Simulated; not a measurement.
**The series with 16 electrons, Lu⁵⁵⁺ to Rg⁹⁵⁺**

Aim: how levels and radii change as the nucleus grows at a fixed number of electrons, all in [Ne] 3s2 3p4.

Method: scalar-relativistic Kohn-Sham, r2SCAN, spin-polarised, spherical densities, finite nucleus; open shells are filled with parallel spins first. Code: a radial shooting solver on a logarithmic mesh, Libxc functionals.

### Step 1. The atom as given

* electrons: 16
* ions: Lu⁵⁵⁺, Au⁶³⁺, Fr⁷¹⁺, Am⁷⁹⁺, Lr⁸⁷⁺, Rg⁹⁵⁺
* configuration: [Ne] 3s2 3p4

The outer shells:

[Ne] 3s2 3p4
```
[Ne] core
3s [↑↓]
3p [↑↓][↑ ][↑ ]
```

In the logs a row gives level, spin channel, occupation and eigenvalue; Etot, Ekin, Encl (electron-nucleus), Eh (Hartree) and Exc are energies, all in hartree; err is the last residual, it the number of iterations.

### Step 2. Lu⁵⁵⁺

Input:

```text
Z 71
configuration [Ne] 3s2 3p4
relativity scalar-relativistic
functional r2scan,r2scan
spin polarised
nucleus finite rms 5.37 fm
c 137.035999084
```

What it wrote:

```text
1s      1   1.0000       -2477.57440674
2s      1   1.0000        -542.04443717
2p      1   3.0000        -495.39361264
3s      1   1.0000        -214.68257159
3p      1   3.0000        -200.57162026
1s      2   1.0000       -2477.17709532
2s      2   1.0000        -541.90146109
2p      2   3.0000        -495.07698008
3s      2   1.0000        -213.70730460
3p      2   1.0000        -199.58026622
Etot -11398.683202373111
Ekin 12702.05699105656
Encl -25162.27294117098
Eh 1219.0936705245426
Exc -157.56092278323155
err 2.0348707507492177e-07
it 11
```

Highest occupied level: 3p down at -5430.9 eV.

Sizes of the orbitals, from the radial functions (bohr):

```csv
level,occupation,energy (eV),<r>,outermost maximum (interpolated),90 % within,nodes
2s up,1,-14749.8,0.08093,0.0689,0.125,1
2s down,1,-14745.9,0.08091,0.0689,0.125,1
2p up,3,-13480.3,0.07195,0.0562,0.117,0
2p down,3,-13471.7,0.07196,0.0563,0.117,0
3s up,1,-5841.8,0.1965,0.186,0.285,2
3s down,1,-5815.3,0.1968,0.186,0.286,2
3p up,3,-5457.8,0.1927,0.182,0.285,1
3p down,1,-5430.9,0.1930,0.182,0.286,1
```

Radial density 4πr²ρ:

```csv
r (bohr),4πr²ρ (e/bohr)
0.000707,3.687
0.000973,6.142
0.00135,10.20
0.00186,16.41
0.00258,25.93
0.00356,38.99
0.00494,56.09
0.00680,74.39
0.00936,89.70
0.0130,96.00
0.0179,90.70
0.0248,82.93
0.0342,90.23
0.0475,112.2
0.0654,111.7
0.0901,71.22
0.125,40.31
0.172,42.34
0.239,26.58
0.329,5.311
0.457,0.2177
```

### Step 3. Au⁶³⁺

Input:

```text
Z 79
configuration [Ne] 3s2 3p4
relativity scalar-relativistic
functional r2scan,r2scan
spin polarised
nucleus finite rms 5.4371 fm
c 137.035999084
```

What it wrote:

```text
1s      1   1.0000       -3159.84956834
2s      1   1.0000        -707.06279914
2p      1   3.0000        -637.11994495
3s      1   1.0000        -281.51176587
3p      1   3.0000        -260.78870646
1s      2   1.0000       -3159.38707147
2s      2   1.0000        -706.89397703
2p      2   3.0000        -636.75770609
3s      2   1.0000        -280.39493986
3p      2   1.0000        -259.66108806
Etot -14482.125438757632
Ekin 16649.343253787087
Encl -32343.365433896557
Eh 1392.3377903587075
Exc -180.44104900687
err 6.670404115869346e-06
it 10
```

Highest occupied level: 3p down at -7065.7 eV.

### Step 4. Fr⁷¹⁺

Input:

```text
Z 87
configuration [Ne] 3s2 3p4
relativity scalar-relativistic
functional r2scan,r2scan
spin polarised
nucleus finite rms 5.6951 fm
c 137.035999084
```

What it wrote:

```text
1s      1   1.0000       -3955.96103331
2s      1   1.0000        -903.20776222
2p      1   3.0000        -798.82686668
3s      1   1.0000        -360.21794981
3p      1   3.0000        -329.78621267
1s      2   1.0000       -3955.43149782
2s      2   1.0000        -903.00943913
2p      2   3.0000        -798.41832163
3s      2   1.0000        -358.95387422
3p      2   1.0000        -328.51934312
Etot -18043.881431415946
Ekin 21543.129816203356
Encl -40957.75895733394
Eh 1575.896457096415
Exc -205.14874738177684
err 5.560391978885922e-06
it 10
```

Highest occupied level: 3p down at -8939.5 eV.

### Step 5. Am⁷⁹⁺

Input:

```text
Z 95
configuration [Ne] 3s2 3p4
relativity scalar-relativistic
functional r2scan,r2scan
spin polarised
nucleus finite rms 5.9048 fm
c 137.035999084
```

What it wrote:

```text
1s      1   1.0000       -4885.15448086
2s      1   1.0000       -1136.66026942
2p      1   3.0000        -981.52462207
3s      1   1.0000        -452.68710168
3p      1   3.0000        -408.01230447
1s      2   1.0000       -4884.55698864
2s      2   1.0000       -1136.42711185
2p      2   3.0000        -981.06907024
3s      2   1.0000        -451.27041231
3p      2   1.0000        -406.60221818
Etot -22148.88405835096
Ekin 27695.652214018082
Encl -51384.704733634135
Eh 1772.4345945144182
Exc -232.26613324932555
err 4.722040493422718e-06
it 10
```

3p down is the highest filled level (-11064.2 eV).

### Step 6. Lr⁸⁷⁺

Input:

```text
Z 103
configuration [Ne] 3s2 3p4
relativity scalar-relativistic
functional r2scan,r2scan
spin polarised
nucleus finite rms 5.9465 fm
c 137.035999084
```

What it wrote:

```text
1s      1   1.0000       -5975.24016562
2s      1   1.0000       -1416.49485508
2p      1   3.0000       -1186.36754274
3s      1   1.0000        -561.62614474
3p      1   3.0000        -495.98811662
1s      2   1.0000       -5974.57568415
2s      2   1.0000       -1416.21904843
2p      2   3.0000       -1185.86445460
3s      2   1.0000        -560.05302525
3p      2   1.0000        -494.42934399
Etot -26888.717211947034
Ekin 35611.91438003197
Encl -64223.61725688407
Eh 1985.6603626369254
Exc -262.67469773186247
err 8.523860761752729e-06
it 9
```

3p down is the highest filled level (-13454.1 eV).

### Step 7. Rg⁹⁵⁺

Input:

```text
Z 111
configuration [Ne] 3s2 3p4
relativity scalar-relativistic
functional r2scan,r2scan
spin polarised
nucleus finite rms 6.0522 fm
c 137.035999084
```

What it wrote:

```text
1s      1   1.0000       -7265.67431243
2s      1   1.0000       -1756.11272142
2p      1   3.0000       -1414.67523317
3s      1   1.0000        -690.93726934
3p      1   3.0000        -594.31966539
1s      2   1.0000       -7264.94697851
2s      2   1.0000       -1755.78298337
2p      2   3.0000       -1414.12466107
3s      2   1.0000        -689.20813918
3p      2   1.0000        -592.60416872
Etot -32391.95299902841
Ekin 46110.930949138376
Encl -80425.92745695819
Eh 2220.7733711088736
Exc -297.7298623174689
err 7.35523281554572e-06
it 9
```

The top filled level is 3p down, -16125.6 eV.

### Step 8. What came out

```csv
ion,E (hartree),ε(2p down) (eV),ε(3s up) (eV),ε(3s down) (eV),ε(3p up) (eV),ε(3p down) (eV),<r>(3p down) (bohr)
Lu⁵⁵⁺,-11398.6832,-13471.7,-5841.8,-5815.3,-5457.8,-5430.9,0.1930
Au⁶³⁺,-14482.1254,-17327.1,-7660.3,-7629.9,-7096.4,-7065.7,0.1693
Fr⁷¹⁺,-18043.8814,-21726,-9802.0,-9767.6,-8973.9,-8939.5,0.1504
Am⁷⁹⁺,-22148.8841,-26696,-12318.2,-12279.7,-11102.6,-11064.2,0.1348
Lr⁸⁷⁺,-26888.7172,-32269,-15282.6,-15239.8,-13496.5,-13454.1,0.1217
Rg⁹⁵⁺,-32391.9530,-38480,-18801.4,-18754.3,-16172.3,-16125.6,0.1106
```

What this shows: From Lu⁵⁵⁺ to Rg⁹⁵⁺ the 3p down level deepens by a factor 2.97 and shrinks by a factor 1.75. The order of these tabulated levels, which need not hold every outer shell, does not change along the series. The configuration is held, so it need not be the ground state of every ion.

Run times: 6 timed runs behind this took 0.13 to 0.14 s of wall time each (median 0.13 s), on one thread (processor not recorded).
